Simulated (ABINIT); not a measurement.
# TaN (Fm-3m) in ABINIT: single point with r2SCAN

Aim: the single point of TaN with r2SCAN.

All numbers are computed with ABINIT 10.8.3 (patched build); they aren't measurements. Logs are shortened: lines on timing, memory, paths and dates and some standing lists are left out, and cuts for length are marked. The log counts tension as positive stress, the text compression.

**1. The structure**

Symmetry: Fm-3m, No. 225, cubic system. The conventional cell has a = 4.358 Å, b = 4.358 Å, c = 4.358 Å, α = 90.00°, β = 90.00°, γ = 90.00°. Ta (site symmetry m-3m) has 6 N at 2.18 Å as nearest neighbours. Around N (site symmetry m-3m) lie 6 Ta at 2.18 Å.

**2. Single point, r2SCAN, spin-orbit coupling, no magnetisation**

The input, run.abi:

```
# Pseudopotentials
pp_dirpath "./"
pseudos "Ta.upf, N.upf"

# Structure
acell 3*1.0 Angstrom
rprim
     0.0000000000     2.1790013100     2.1790013100
     2.1790013100     0.0000000000     2.1790013100
     2.1790013100     2.1790013100     0.0000000000
ntypat 2
znucl 73 7
natom 2
typat 1 2
xcart
     4.1177157011     4.1177157011     4.1177157011
     0.0000000000     0.0000000000     0.0000000000

# Plane-wave basis
ecut 43.0

# k points
kptopt 1
ngkpt 8 8 8
nshiftk 1
shiftk 0.0 0.0 0.0

# Exchange and correlation
ixc -497498
usekden 1
nc_xccc_gspace 1
boxcutmin 3.0

# Bands and occupations
nband 26
occopt 3
tsmear 0.05 eV

# Spin
nspinor 2
nspden 1
so_psp 2*1

# SCF cycle
nstep 100
tolvrs 1.0e-9

# Output
iomode 3
prtwf 0
prteig 0
prtebands 0
prtden 1
prtvha 1
prtvclmb 1
prtpot 1
```

Potentials or basis: PseudoDojo NC FR PBE v0.4 standard.

Launch:

```bash
mpirun --bind-to none -np 4 abinit run.abi > log 2>&1
```

run.abo:

```text
.Version 10.8.3 of ABINIT
 Symmetries : space group Fm -3 m (#225); Bravais cF (face-center cubic)
================================================================================
 Values of the parameters that define the memory need of the present run
     intxc =       0    ionmov =       0      iscf =       7    lmnmax =      26
     lnmax =      26     mgfft =      54  mpssoang =       7    mqgrid =    3001
     natom =       2  nloc_mem =       1    nspden =       1   nspinor =       2
    nsppol =       1      nsym =      48    n1xccc =    2501    ntypat =       2
    occopt =       3   xclevel =       2
       mpw =        1895          nfft =      157464          nkpt =          29
================================================================================
================================================================================

--------------------------------------------------------------------------------
------------- Echo of variables that govern the present computation ------------
--------------------------------------------------------------------------------
 -outvars: echo values of preprocessed input variables --------
            acell      1.8897261259E+00  1.8897261259E+00  1.8897261259E+00 Bohr
              amu      1.80947900E+02  1.40067400E+01
        boxcutmin      3.00000000E+00
             ecut      4.30000000E+01 Hartree
              ixc     -497498
         kptrlatt        8    0    0      0    8    0      0    0    8
          kptrlen      4.65866352E+01
            natom           2
            nband          26
   nc_xccc_gspace           1
            ngfft          54      54      54
             nkpt          29
          nspinor           2
            nstep         100
             nsym          48
           ntypat           2
           occopt           3
        prtebands           0
           prteig           0
          prtkden           1
           prtpot           1
         prtvclmb           1
           prtvha           1
            prtwf           0
            rprim      0.0000000000E+00  2.1790013100E+00  2.1790013100E+00
                       2.1790013100E+00  0.0000000000E+00  2.1790013100E+00
                       2.1790013100E+00  2.1790013100E+00  0.0000000000E+00
          spgroup         225
           tolvrs      1.00000000E-09
           tsmear      1.83746611E-03 Hartree
            typat      1  2
          usekden           1
           xangst      2.1790013085E+00  2.1790013085E+00  2.1790013085E+00
                      -1.4786701283E-09 -1.4786701283E-09 -1.4786701283E-09
            xcart      4.1177157011E+00  4.1177157011E+00  4.1177157011E+00
                      -2.7942815730E-09 -2.7942815730E-09 -2.7942815730E-09
             xred      4.9999999966E-01  4.9999999966E-01  4.9999999966E-01
                      -3.3929996313E-10 -3.3929996313E-10 -3.3929996313E-10
            znucl       73.00000    7.00000

================================================================================

 chkinp: Checking input parameters for consistency.

================================================================================
== DATASET  1 ==================================================================

--- !DatasetInfo
iteration_state: {dtset: 1, }
dimensions: {natom: 2, nkpt: 29, mband: 26, nsppol: 1, nspinor: 2, nspden: 1, mpw: 1895, }
cutoff_energies: {ecut:  43.0, pawecutdg:  -1.0, }
electrons: {nelect:   1.80000000E+01, charge:   0.00000000E+00, occopt:   3.00000000E+00, tsmear:   1.83746611E-03, }
meta: {optdriver: 0, ionmov: 0, optcell: 0, iscf: 7, paral_kgb: 0, }
...

 Real(R)+Recip(G) space primitive vectors, cartesian coordinates (Bohr,Bohr^-1):
 R(1)=  0.0000000  4.1177157  4.1177157  G(1)= -0.1214265  0.1214265  0.1214265
 R(2)=  4.1177157  0.0000000  4.1177157  G(2)=  0.1214265 -0.1214265  0.1214265
 R(3)=  4.1177157  4.1177157  0.0000000  G(3)=  0.1214265  0.1214265 -0.1214265
 Unit cell volume ucvol=  1.3963654E+02 bohr^3
 Angles (23,13,12)=  6.00000000E+01  6.00000000E+01  6.00000000E+01 degrees

 getcut: wavevector=  0.0000  0.0000  0.0000  ngfft=  54  54  54
         ecut(hartree)=     43.000   => boxcut(ratio)=   3.14248

 getcut : COMMENT -
  Note that boxcut > 2.2 ; recall that boxcut=Gcut(box)/Gcut(sphere) = 2
  is sufficient for exact treatment of convolution.
  Such a large boxcut is a waste : you could raise ecut
  e.g. ecut=  106.157903 Hartrees makes boxcut=2

--- Pseudopotential description ------------------------------------------------
- pspini: atom type   1  psp file is ./Ta.upf
12 -101130 3 -1 1484                          pspcod,pspxc,lmax,lloc,mmax
     nproj     2     4     4     4
     spin-orbit psp
        nprojso     4     4     4

- pspini: atom type   2  psp file is ./N.upf
12 -101130 1 -1 1058                          pspcod,pspxc,lmax,lloc,mmax
     nproj     2     2     0     0
     spin-orbit psp
        nprojso     2     0     0

   4.83684001E+02                                ecore*ucvol(ha*bohr**3)
--------------------------------------------------------------------------------

================================================================================

--- !BeginCycle
iteration_state: {dtset: 1, }
solver: {iscf: 7, nstep: 100, nline: 4, wfoptalg: 0, }
tolerances: {tolvrs: 1.00E-09, }
...

     iter   Etot(hartree)      deltaE(h)  residm     vres2
 ETOT  1  -76.646190087733    -7.665E+01 1.442E-01 2.030E+03
 ETOT  2  -76.589471567469     5.672E-02 1.490E-01 3.750E+03
 ETOT  3  -76.800968937509    -2.115E-01 3.619E-02 1.369E+01
 ETOT  4  -76.801530589095    -5.617E-04 8.292E-03 1.576E-01
 ETOT  5  -76.801536497003    -5.908E-06 3.417E-03 8.306E-03
 ETOT  6  -76.801536844110    -3.471E-07 1.881E-03 8.137E-04
 ETOT  7  -76.801536884067    -3.996E-08 8.505E-04 1.192E-06
 ETOT  8  -76.801536884139    -7.121E-11 1.507E-03 2.921E-08
 ETOT  9  -76.801536884141    -2.331E-12 8.980E-04 5.364E-09
 ETOT 10  -76.801536884139     2.245E-12 1.113E-03 2.578E-10

 At SCF step   10       vres2   =  2.58E-10 < tolvrs=  1.00E-09 =>converged.

Result for kinetic energy density :

--------------------------------------------------------------------------------
 Total kinetic energy density [Ha/Bohr^3]
)     Maximum=    5.4201E+00  at reduced coord.    0.0000    0.0000    0.0000
)     Minimum=    1.1853E-02  at reduced coord.    0.2593    0.2407    0.2407
   Integrated=    2.4605E+01
--------------------------------------------------------------------------------

 Cartesian components of stress tensor (hartree/bohr^3)
  sigma(1 1)= -3.20865806E-04  sigma(3 2)=  0.00000000E+00
  sigma(2 2)= -3.20865806E-04  sigma(3 1)=  0.00000000E+00
  sigma(3 3)= -3.20865806E-04  sigma(2 1)=  0.00000000E+00

--- !ResultsGS
iteration_state: {dtset: 1, }
comment   : Summary of ground state results
lattice_vectors:
- [  0.0000000,   4.1177157,   4.1177157, ]
- [  4.1177157,   0.0000000,   4.1177157, ]
- [  4.1177157,   4.1177157,   0.0000000, ]
lattice_lengths: [   5.82333,    5.82333,    5.82333, ]
lattice_angles: [ 60.000,  60.000,  60.000, ] # degrees, (23, 13, 12)
lattice_volume:   1.3963654E+02
convergence: {deltae:  2.245E-12, res2:  2.578E-10, residm:  1.113E-03, diffor: null, }
etotal    :  -7.68015369E+01
entropy   :   0.00000000E+00
fermie    :   6.24250160E-01
cartesian_stress_tensor: # hartree/bohr^3
- [ -3.20865806E-04,   0.00000000E+00,   0.00000000E+00, ]
- [  0.00000000E+00,  -3.20865806E-04,   0.00000000E+00, ]
- [  0.00000000E+00,   0.00000000E+00,  -3.20865806E-04, ]
pressure_GPa:   9.4402E+00
xred      :
- [  5.0000E-01,   5.0000E-01,   5.0000E-01, Ta]
- [ -3.3930E-10,  -3.3930E-10,  -3.3930E-10,  N]
cartesian_forces: # hartree/bohr
- [ -0.00000000E+00,  -0.00000000E+00,  -0.00000000E+00, ]
- [ -0.00000000E+00,  -0.00000000E+00,  -0.00000000E+00, ]
force_length_stats: {min:   0.00000000E+00, max:   0.00000000E+00, mean:   0.00000000E+00, }
...

 Integrated electronic density in atomic spheres:
 ------------------------------------------------
 Atom  Sphere_radius  Integrated_density
    1        2.00000          9.33304986
    2        2.00000          5.43570546
================================================================================

 ----iterations are completed or convergence reached----

 Mean square residual over all n,k,spin=   28.632E-07; max=  11.135E-04
 reduced coordinates (array xred) for    2 atoms
       0.499999999661      0.499999999661      0.499999999661
      -0.000000000339     -0.000000000339     -0.000000000339
 rms dE/dt=  0.0000E+00; max dE/dt=  0.0000E+00; dE/dt below (all hartree)
    1       0.000000000000      0.000000000000      0.000000000000
    2       0.000000000000      0.000000000000      0.000000000000

 cartesian coordinates (angstrom) at end:
    1      2.17900130852133     2.17900130852133     2.17900130852133
    2     -0.00000000147867    -0.00000000147867    -0.00000000147867

 cartesian forces (hartree/bohr) at end:
    1     -0.00000000000000    -0.00000000000000    -0.00000000000000
    2     -0.00000000000000    -0.00000000000000    -0.00000000000000
 frms,max,avg= 0.0000000E+00 0.0000000E+00   0.000E+00  0.000E+00  0.000E+00 h/b

 cartesian forces (eV/Angstrom) at end:
    1     -0.00000000000000    -0.00000000000000    -0.00000000000000
    2     -0.00000000000000    -0.00000000000000    -0.00000000000000
 frms,max,avg= 0.0000000E+00 0.0000000E+00   0.000E+00  0.000E+00  0.000E+00 e/A
 length scales=  1.889726125908  1.889726125908  1.889726125908 bohr
              =  1.000000000000  1.000000000000  1.000000000000 angstroms
 Fermi (or HOMO) energy (hartree) =   0.62425   Average Vxc (hartree)=  -0.55545
 Eigenvalues (hartree) for nkpt=  29  k points:
 kpt#   1, nband= 26, wtk=  0.00195, kpt=  0.0000  0.0000  0.0000 (reduced coord)
  -2.00740   -2.00740   -0.97292   -0.97292   -0.64458   -0.64458   -0.64458   -0.64458
  -0.12884   -0.12884    0.46317    0.46317    0.47110    0.47110    0.47110    0.47110
   0.53530    0.53530    0.53530    0.53530    0.54969    0.54969    0.62925    0.62925
   0.62925    0.62925
      occupation numbers for kpt#   1
   1.00000    1.00000    1.00000    1.00000    1.00000    1.00000    1.00000    1.00000
   1.00000    1.00000    1.00000    1.00000    1.00000    1.00000    1.00000    1.00000
   1.00000    1.00000    1.00000    1.00000    1.00000    1.00000    0.06160    0.06160
   0.06160    0.06160
 prteigrs : prtvol=0 or 1, do not print more k-points.

--- !EnergyTerms
iteration_state     : {dtset: 1, }
comment             : Components of total free energy in Hartree
kinetic             :  2.46053162781442E+01
hartree             :  7.49184762864065E+00
xc                  : -1.91893879402720E+01
Ewald energy        : -6.26031877597248E+01
psp_core            :  3.46387850597205E+00
local_psp           : -3.42786943457484E+01
non_local_psp       :  3.70893832244646E+00
internal            : -7.68012893105419E+01
'-kT*entropy'       : -2.47573596812630E-04
total_energy        : -7.68015368841387E+01
total_energy_eV     : -2.08987628443925E+03
band_energy         : -5.56135683644954E+00
...

 Cartesian components of stress tensor (hartree/bohr^3)
  sigma(1 1)= -3.20865806E-04  sigma(3 2)=  0.00000000E+00
  sigma(2 2)= -3.20865806E-04  sigma(3 1)=  0.00000000E+00
  sigma(3 3)= -3.20865806E-04  sigma(2 1)=  0.00000000E+00

-Cartesian components of stress tensor (GPa)         [Pressure=  9.4402E+00 GPa]
- sigma(1 1)= -9.44019794E+00  sigma(3 2)=  0.00000000E+00
- sigma(2 2)= -9.44019794E+00  sigma(3 1)=  0.00000000E+00
- sigma(3 3)= -9.44019794E+00  sigma(2 1)=  0.00000000E+00

== END DATASET(S) ==============================================================
================================================================================

 -outvars: echo values of variables after computation  --------
            acell      1.8897261259E+00  1.8897261259E+00  1.8897261259E+00 Bohr
           etotal     -7.6801536884E+01
            fcart     -0.0000000000E+00 -0.0000000000E+00 -0.0000000000E+00
                      -0.0000000000E+00 -0.0000000000E+00 -0.0000000000E+00
            rprim      0.0000000000E+00  2.1790013100E+00  2.1790013100E+00
                       2.1790013100E+00  0.0000000000E+00  2.1790013100E+00
                       2.1790013100E+00  2.1790013100E+00  0.0000000000E+00
           strten     -3.2086580623E-04 -3.2086580623E-04 -3.2086580623E-04
                       0.0000000000E+00  0.0000000000E+00  0.0000000000E+00
           xangst      2.1790013085E+00  2.1790013085E+00  2.1790013085E+00
                      -1.4786701283E-09 -1.4786701283E-09 -1.4786701283E-09
             xred      4.9999999966E-01  4.9999999966E-01  4.9999999966E-01
                      -3.3929996313E-10 -3.3929996313E-10 -3.3929996313E-10
 Calculation completed.
```

It took 7.5 min on 4 MPI ranks of Arm Neoverse N1, shared host; peak memory 0.52 GiB.

What came out:

| Quantity | Value |
| --- | --- |
| Free energy | -2089.8763 eV |
| Pressure | 9.4 GPa |
| Band gap on the k mesh | none (metal or under the smearing width) |
| Valence electrons inside the program's atomic spheres | Ta 9.33; N 5.44 |

Levels at points of the mesh, in eV from the Fermi level:
| k point | band 15 | band 16 | band 17 | band 18 | band 19 | band 20 | band 21 | band 22 |
| --- | --- | --- | --- | --- | --- | --- | --- | --- |
| (0.00, 0.00, 0.00) | -4.17 | -4.17 | -2.42 | -2.42 | -2.42 | -2.42 | -2.03 | -2.03 |
| (0.50, 0.00, 0.00) | -8.16 | -8.16 | 1.83 | 1.83 | 1.88 | 1.88 | 2.34 | 2.34 |
| (0.50, 0.50, 0.00) | -5.20 | -5.20 | -4.85 | -4.85 | 2.21 | 2.21 | 3.32 | 3.32 |

Caveat: a meta-GGA on potentials with a model core is unreliable; the potentials were made for another functional, which shifts forces and pressure.
